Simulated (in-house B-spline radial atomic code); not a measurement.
**Ac¹³⁺: ionisation energy by several methods**

How far do functionals differ on the ionisation energy of Ac¹³⁺? Each run solves Ac¹³⁺ and then the next ion ([Xe] 4f14 5d7).

Program: in-house B-spline radial atomic code version 1. Level of theory: Dirac-Coulomb, several functionals; spherical all-electron atom at the radial basis limit. These are calculated values, not measurements, unless marked.

## 1. The atom as given

| Property | Result |
| --- | --- |
| element | actinium (Z = 89) |
| charge | +13 |
| electrons | 76 |
| configuration | [Xe] 4f14 5d8 |
| nucleus | Fermi, rms radius 5.670 fm |

The outer shells:

[Xe] 4f14 5d8
```
[Xe] core
4f [↑↓][↑↓][↑↓][↑↓][↑↓][↑↓][↑↓]
5d [↑↓][↑↓][↑↓][↑ ][↑ ]
```

The boxes only draw the filling; these runs are spin-restricted and spherical.

## 2. LDA (PW92)

Settings of the run:

```ini
Z = 89
electrons = 76.0
configuration = [Xe] 4f14 5d8
hamiltonian = dirac
method = lda,pw
spin_polarised = False
nucleus = fermi
rms_radius = 5.669742287528599
mass_number = 227
atomic_mass = 227.027750594
speed_of_light = 137.035999084
```

The program writes no log. Results of the run, from its result record (rounded, main fields):

```text
{
  "status": "converged",
  "scf [iteration, energy, orbital gradient]": [
    [1, -25691.6488522, 1.65],
    [2, -25705.540214, 0.727],
    [3, -25711.9126923, 0.149],
    [4, -25712.1106004, 0.0428],
    [5, -25712.127903, 0.0144],
    [6, -25712.1294927, 0.00422],
    [7, -25712.1296786, 0.000112],
    [8, -25712.1296787, 3e-06],
    [9, -25712.1296787, 1.61e-07]
  ],
  "energy [hartree]": {"total": -25712.1296787, "kinetic": 30924.442164, "nuclear": -65281.0247806, "coulomb": 9073.97608205, "xc": -429.523144121},
  "breit [hartree]": {"gaunt": 37.21191, "retardation": -3.936155, "frequency_dependence": -0.840646},
  "qed [hartree]": {"self_energy": 29.3774, "uehling": -6.973194, "wichmann_kroll": 0.3569011},
  "recoil [hartree]": 0.03587937,
  "total_with_corrections [hartree]": -25656.897587,
  "orbitals [hartree, bohr; first row names the columns]": [
    ["name", "occ", "eps", "<r>", "<r^2>", "<1/r>", "r_max", "density_at_nucleus", "small_component", "breit_shift", "self_energy", "hyperfine_A/g_I (MHz)"],
    ["1s1/2", 2.0, -3928.189, 0.014345, 0.00028778, 115.49, 0.0086247, 1729600.0, 0.11769, 16.707, 11.249, 375010000.0],
    ["2s1/2", 2.0, -730.88616, 0.059491, 0.0042615, 29.007, 0.051081, 285650.0, 0.02757, 2.2845, 1.8294, 57432000.0],
    ["2p1/2", 2.0, -705.08754, 0.04834, 0.0029523, 28.991, 0.036721, 28762.0, 0.027738, 3.6155, 0.23462, 19034000.0],
    ["2p3/2", 4.0, -585.78272, 0.058155, 0.0041211, 21.927, 0.045277, "-", 0.023754, 2.307, 0.2402, 1431100.0],
    ["3s1/2", 2.0, -187.9814, 0.15474, 0.027554, 10.591, 0.14395, 67437.0, 0.0094142, 0.54262, 0.43432, 13400000.0],
    ["3p1/2", 2.0, -176.10223, 0.14554, 0.024806, 10.51, 0.13341, 7649.5, 0.0093817, 0.81183, 0.071824, 4531800.0],
    ["3p3/2", 4.0, -148.85802, 0.16327, 0.030983, 8.6467, 0.15051, "-", 0.0082108, 0.52684, 0.066598, 339860.0],
    ["3d3/2", 4.0, -129.51908, 0.14104, 0.023343, 8.5525, 0.11598, "-", 0.0081072, 0.46202, -0.00079311, 179560.0],
    ["3d5/2", 6.0, -123.89108, 0.14632, 0.024996, 8.1637, 0.12056, "-", 0.0078081, 0.36244, 0.012004, 67782.0],
    ["4s1/2", 2.0, -52.36864, 0.33759, 0.1288, 4.5376, 0.321, 18167.0, 0.003375, 0.15046, 0.11638, 3599400.0],
    ["4p1/2", 2.0, -47.046513, 0.33633, 0.12888, 4.4327, 0.31707, 2052.2, 0.003281, 0.21318, 0.018575, 1186600.0],
    ["4p3/2", 4.0, -40.042932, 0.37218, 0.15735, 3.7876, 0.35072, "-", 0.0028259, 0.13361, 0.01692, 87483.0],
    ["4d3/2", 4.0, -31.415733, 0.37038, 0.15817, 3.6068, 0.33903, "-", 0.0026233, 0.10561, 0.00012741, 42263.0],
    ["4d5/2", 6.0, -30.114193, 0.38129, 0.16738, 3.4701, 0.34887, "-", 0.0025115, 0.081402, 0.0030308, 15823.0],
    ["5s1/2", 2.0, -16.961506, 0.70507, 0.55512, 2.0155, 0.67082, 4608.5, 0.0010761, 0.039116, 0.029481, 912390.0],
    ["5p1/2", 2.0, -14.914656, 0.73345, 0.60292, 1.9117, 0.69147, 492.0, 0.0009927, 0.050939, 0.0044155, 282830.0],
    ["5p3/2", 4.0, -13.249753, 0.80546, 0.72594, 1.6845, 0.76074, "-", 0.00085264, 0.031526, 0.0040272, 20886.0],
    ["4f5/2", 6.0, -18.794312, 0.37423, 0.1646, 3.192, 0.29894, "-", 0.0021717, 0.052595, -0.00061146, 7697.8],
    ["4f7/2", 8.0, -18.464916, 0.37968, 0.16928, 3.1409, 0.30328, "-", 0.0021266, 0.041756, 0.00049239, 4089.1],
    ["5d3/2", 3.2, -10.17001, 0.8892, 0.89087, 1.4921, 0.82294, "-", 0.00069574, 0.020726, 3.8467e-05, 8599.8],
    ["5d5/2", 4.8, -9.9063611, 0.91147, 0.93536, 1.4475, 0.84469, "-", 0.00066767, 0.01584, 0.00062816, 3231.2]
  ],
  "sum_r [bohr^k]": {"-1": 733.6052, "1": 28.3807, "2": 18.18741},
  "density_at_nucleus [bohr^-3]": 4288755.0,
  "radius_at_0.001 [bohr]": 2.106,
  "radius_enclosing [bohr]": {"0.5": 0.2903, "0.9": 0.8387, "0.99": 1.338},
  "slater [hartree]": {
    "F0(5p1/2,5p1/2)": 1.2229,
    "F0(5p1/2,5p3/2)": 1.1626,
    "G2(5p1/2,5p3/2)": 0.59977,
    "F0(5p1/2,5d3/2)": 1.0965,
    "G1(5p1/2,5d3/2)": 0.67864,
    "F0(5p1/2,5d5/2)": 1.079,
    "G3(5p1/2,5d5/2)": 0.40793,
    "F0(5p3/2,5p3/2)": 1.1135,
    "F2(5p3/2,5p3/2)": 0.60241,
    "F0(5p3/2,5d3/2)": 1.0566,
    "F2(5p3/2,5d3/2)": 0.5623,
    "G1(5p3/2,5d3/2)": 0.71212,
    "G3(5p3/2,5d3/2)": 0.45161,
    "F0(5p3/2,5d5/2)": 1.0415,
    "F2(5p3/2,5d5/2)": 0.55126,
    "G1(5p3/2,5d5/2)": 0.69251,
    "G3(5p3/2,5d5/2)": 0.43887,
    "F0(5d3/2,5d3/2)": 1.0091,
    "F2(5d3/2,5d3/2)": 0.5388,
    "F0(5d3/2,5d5/2)": 0.99646,
    "F2(5d3/2,5d5/2)": 0.53196,
    "G2(5d3/2,5d5/2)": 0.53059,
    "G4(5d3/2,5d5/2)": 0.36367,
    "F0(5d5/2,5d5/2)": 0.98443,
    "F2(5d5/2,5d5/2)": 0.52634,
    "F4(5d5/2,5d5/2)": 0.36074
  },
  "ionisation_energy [hartree]": 10.4611147,
  "ionisation_energy_with_corrections [hartree]": 10.4578509
}
```

It took 1.8 s on 1 thread, shared host.

The run also solves the next ion with the same method; the record keeps the difference, ionisation_energy. radius_at_0.001 is where the density falls to 0.001 electrons per bohr³.

Radial density 4πr²n(r) and radial functions P(r) = rR(r):

```
r (bohr)      4πr²n    5p3/2    5d5/2
 0.00140      29.89   0.0049   0.0000
 0.00211      49.25   0.0104   0.0001
 0.00316      75.58   0.0213   0.0003
 0.00475      106.0   0.0427   0.0011
 0.00714      130.1   0.0826   0.0033
  0.0107      134.4   0.1501   0.0099
  0.0161      121.8   0.2500   0.0279
  0.0242      126.7   0.3564   0.0730
  0.0363      162.5   0.3808   0.1691
  0.0546      161.2   0.1766   0.3289
  0.0820      137.7  -0.2753   0.4737
   0.123      164.2  -0.5373   0.3649
   0.185      111.9   0.0086  -0.1826
   0.278      112.1   0.7608  -0.6831
   0.417      81.31   0.1634  -0.2281
   0.627      35.76  -1.1477   0.8813
   0.941      21.11  -1.1451   1.1897
    1.41      3.032  -0.3538   0.5541
    2.12    0.05088  -0.0282   0.0805
    3.19  3.635e-05  -0.0003   0.0023
```

On the record's full grid the radial density has clear maxima near r = 0.0088, 0.044, 0.12, 0.28 bohr.

X-ray form factor of the spherical density:

```
sinθ/λ (1/Å)  f (electrons)
           0         76.000
         0.1         74.685
         0.2         71.030
         0.3         65.776
         0.4         59.829
         0.6         48.641
         0.8         40.155
           1         33.902
         1.4         24.777
         1.8         18.820
         2.5         13.861
           4          8.241
           6          4.912
```

## 3. PBE

Changes to the settings of step 2:

```diff
@@ -4,3 +4,3 @@
 hamiltonian = dirac
-method = lda,pw
+method = pbe,pbe
 spin_polarised = False
```

Main fields:

```text
{
  "status": "converged",
  "scf [iteration, energy, orbital gradient]": [
    [1, -25705.0055209, 1.61],
    [2, -25719.0047825, 0.711],
    [3, -25725.2218103, 0.149],
    [4, -25725.4174576, 0.0439],
    [5, -25725.4340337, 0.014],
    [6, -25725.4355772, 0.00439],
    [7, -25725.4357785, 6.86e-05],
    [8, -25725.4357785, 1.93e-06],
    [9, -25725.4357785, 1.3e-07]
  ],
  "energy [hartree]": {"total": -25725.4357785, "kinetic": 30950.4391519, "nuclear": -65308.2478153, "coulomb": 9075.32347834, "xc": -442.950593528},
  "breit [hartree]": {"gaunt": 37.24266, "retardation": -3.937441, "frequency_dependence": -0.8416617},
  "qed [hartree]": {"self_energy": 29.43334, "uehling": -6.989203, "wichmann_kroll": 0.3575494},
  "recoil [hartree]": 0.03590831,
  "total_with_corrections [hartree]": -25670.13462,
  "orbitals [hartree, bohr; first row names the columns]": [
    ["name", "occ", "eps", "<r>"],
    ["1s1/2", 2.0, -3931.106, 0.014335],
    ["2s1/2", 2.0, -731.34704, 0.059457],
    ["2p1/2", 2.0, -705.31228, 0.048324],
    ["2p3/2", 4.0, -585.88348, 0.058144],
    ["3s1/2", 2.0, -188.10142, 0.15463],
    ["3p1/2", 2.0, -176.1505, 0.14548],
    ["3p3/2", 4.0, -148.8732, 0.1632],
    ["3d3/2", 4.0, -129.50703, 0.14101],
    ["3d5/2", 6.0, -123.87695, 0.14629],
    ["4s1/2", 2.0, -52.426277, 0.33736],
    ["4p1/2", 2.0, -47.071687, 0.33622],
    ["4p3/2", 4.0, -40.070217, 0.37185],
    ["4d3/2", 4.0, -31.41658, 0.37021],
    ["4d5/2", 6.0, -30.115761, 0.38106],
    ["5s1/2", 2.0, -16.951191, 0.70561],
    ["5p1/2", 2.0, -14.899074, 0.73417],
    ["5p3/2", 4.0, -13.24773, 0.8054],
    ["4f5/2", 6.0, -18.775242, 0.3742],
    ["4f7/2", 8.0, -18.446089, 0.37964],
    ["5d3/2", 3.2, -10.161449, 0.88905],
    ["5d5/2", 4.8, -9.8994021, 0.91106]
  ],
  "sum_r [bohr^k]": {"-1": 733.9115, "1": 28.37494, "2": 18.17739},
  "ionisation_energy [hartree]": 10.4531248,
  "ionisation_energy_with_corrections [hartree]": 10.4499016
}
```

It took 1.6 s on 1 thread, shared host.

## 4. LDA (VWN5)

Changes to the settings of step 3:

```diff
@@ -4,3 +4,3 @@
 hamiltonian = dirac
-method = pbe,pbe
+method = lda,vwn
 spin_polarised = False
```

Main fields:

```text
{
  "status": "converged",
  "scf [iteration, energy, orbital gradient]": [
    [1, -25691.6817386, 1.65],
    [2, -25705.5739484, 0.727],
    [3, -25711.9462222, 0.149],
    [4, -25712.1441319, 0.0428],
    [5, -25712.1614362, 0.0144],
    [6, -25712.1630258, 0.00422],
    [7, -25712.1632118, 0.000112],
    [8, -25712.1632118, 3e-06],
    [9, -25712.1632118, 1.6e-07]
  ],
  "energy [hartree]": {"total": -25712.1632118, "kinetic": 30924.4382222, "nuclear": -65281.0236175, "coulomb": 9073.97891082, "xc": -429.556727366},
  "breit [hartree]": {"gaunt": 37.2119, "retardation": -3.936154, "frequency_dependence": -0.8406459},
  "qed [hartree]": {"self_energy": 29.37739, "uehling": -6.973194, "wichmann_kroll": 0.3569011},
  "recoil [hartree]": 0.03587946,
  "total_with_corrections [hartree]": -25656.9311273,
  "orbitals [hartree, bohr; first row names the columns]": [
    ["name", "occ", "eps", "<r>"],
    ["1s1/2", 2.0, -3928.1892, 0.014345],
    ["2s1/2", 2.0, -730.88641, 0.059491],
    ["2p1/2", 2.0, -705.08778, 0.04834],
    ["2p3/2", 4.0, -585.78297, 0.058155],
    ["3s1/2", 2.0, -187.98175, 0.15474],
    ["3p1/2", 2.0, -176.10257, 0.14554],
    ["3p3/2", 4.0, -148.85838, 0.16327],
    ["3d3/2", 4.0, -129.51942, 0.14104],
    ["3d5/2", 6.0, -123.89143, 0.14632],
    ["4s1/2", 2.0, -52.369063, 0.33759],
    ["4p1/2", 2.0, -47.046935, 0.33633],
    ["4p3/2", 4.0, -40.043363, 0.37218],
    ["4d3/2", 4.0, -31.416163, 0.37038],
    ["4d5/2", 6.0, -30.114626, 0.38129],
    ["5s1/2", 2.0, -16.961973, 0.70507],
    ["5p1/2", 2.0, -14.91512, 0.73345],
    ["5p3/2", 4.0, -13.25021, 0.80546],
    ["4f5/2", 6.0, -18.794747, 0.37423],
    ["4f7/2", 8.0, -18.465352, 0.37968],
    ["5d3/2", 3.2, -10.170449, 0.8892],
    ["5d5/2", 4.8, -9.9067942, 0.91146]
  ],
  "sum_r [bohr^k]": {"-1": 733.6052, "1": 28.38063, "2": 18.18723},
  "ionisation_energy [hartree]": 10.4615517,
  "ionisation_energy_with_corrections [hartree]": 10.4582879
}
```

It took 2 s on 1 thread, shared host.

## 5. relativistic LDA

Changes to the settings of step 4:

```diff
@@ -4,3 +4,3 @@
 hamiltonian = dirac
-method = lda,vwn
+method = lda_x_rel,vwn
 spin_polarised = False
```

Main fields:

```text
{
  "status": "converged",
  "scf [iteration, energy, orbital gradient]": [
    [1, -25631.7121347, 1.89],
    [2, -25646.2967768, 0.707],
    [3, -25652.3593297, 0.148],
    [4, -25652.5547998, 0.0431],
    [5, -25652.5727306, 0.0145],
    [6, -25652.5743125, 0.00415],
    [7, -25652.5745008, 0.000189],
    [8, -25652.574501, 4.92e-06],
    [9, -25652.574501, 1.93e-07]
  ],
  "energy [hartree]": {"total": -25652.574501, "kinetic": 30719.9216422, "nuclear": -65062.1186324, "coulomb": 9058.85356128, "xc": -369.231072163},
  "qed [hartree]": {"self_energy": 29.10527, "uehling": -6.897471, "wichmann_kroll": 0.3533798},
  "recoil [hartree]": 0.03587872,
  "orbitals [hartree, bohr; first row names the columns]": [
    ["name", "occ", "eps", "<r>"],
    ["1s1/2", 2.0, -3901.0127, 0.014408],
    ["2s1/2", 2.0, -726.55346, 0.059731],
    ["2p1/2", 2.0, -701.04093, 0.048554],
    ["2p3/2", 4.0, -583.42681, 0.058315],
    ["3s1/2", 2.0, -187.04127, 0.15524],
    ["3p1/2", 2.0, -175.28058, 0.14599],
    ["3p3/2", 4.0, -148.3833, 0.16362],
    ["3d3/2", 4.0, -129.26694, 0.14126],
    ["3d5/2", 6.0, -123.67866, 0.14652],
    ["4s1/2", 2.0, -52.141811, 0.33854],
    ["4p1/2", 2.0, -46.86227, 0.33722],
    ["4p3/2", 4.0, -39.942973, 0.37286],
    ["4d3/2", 4.0, -31.380825, 0.37079],
    ["4d5/2", 6.0, -30.087532, 0.38165],
    ["5s1/2", 2.0, -16.910651, 0.70677],
    ["5p1/2", 2.0, -14.877135, 0.73504],
    ["5p3/2", 4.0, -13.230402, 0.80656],
    ["4f5/2", 6.0, -18.809685, 0.37427],
    ["4f7/2", 8.0, -18.480907, 0.37971],
    ["5d3/2", 3.2, -10.166547, 0.88968],
    ["5d5/2", 4.8, -9.9041922, 0.91184]
  ],
  "sum_r [bohr^k]": {"-1": 731.1442, "1": 28.41275, "2": 18.22318},
  "ionisation_energy [hartree]": 10.4582186
}
```

Run time: 1.7 s. Hardware: 1 thread, shared host.

## 6. The ladder

| method | rung | total energy (hartree) | ΔSCF (eV) | −ε highest (eV) | ΔSCF less tabulated (eV) |
| --- | --- | --- | --- | --- | --- |
| LDA (PW92) | LDA | -25712.1297 | 284.66 | 269.57 (5d5/2) | +5.66 |
| LDA (VWN5) | LDA | -25712.1632 | 284.67 | 269.58 (5d5/2) | +5.67 |
| relativistic LDA | LDA | -25652.5745 | 284.58 | 269.51 (5d5/2) | +5.58 |
| PBE | GGA | -25725.4358 | 284.44 | 269.38 (5d5/2) | +5.44 |

**Reading.** Against the tabulated ionisation energy, 279 ± 3 eV (tabulated theoretical; NIST Atomic Spectra Database), the best here is PBE (+5.44 eV) and the worst LDA (VWN5) (+5.67 eV, or 2.0 %). All methods miss on the same side by much the same amount, which points to something that they share. Open shells are averaged (over orientations, and over spins where the run is restricted), while tables refer to the lowest levels. For the semilocal functionals minus the highest level recovers only 95 % of their own ΔSCF value, a mark of self-interaction.

Cost against accuracy (CPU time on one thread of a shared host; * marks runs that also wrote radial tables):

| method | CPU time | miss (eV) |
| --- | --- | --- |
| PBE | 1.6 s | +5.44 |
| relativistic LDA | 1.7 s | +5.58 |
| LDA (PW92)* | 1.8 s | +5.66 |
| LDA (VWN5) | 2 s | +5.67 |
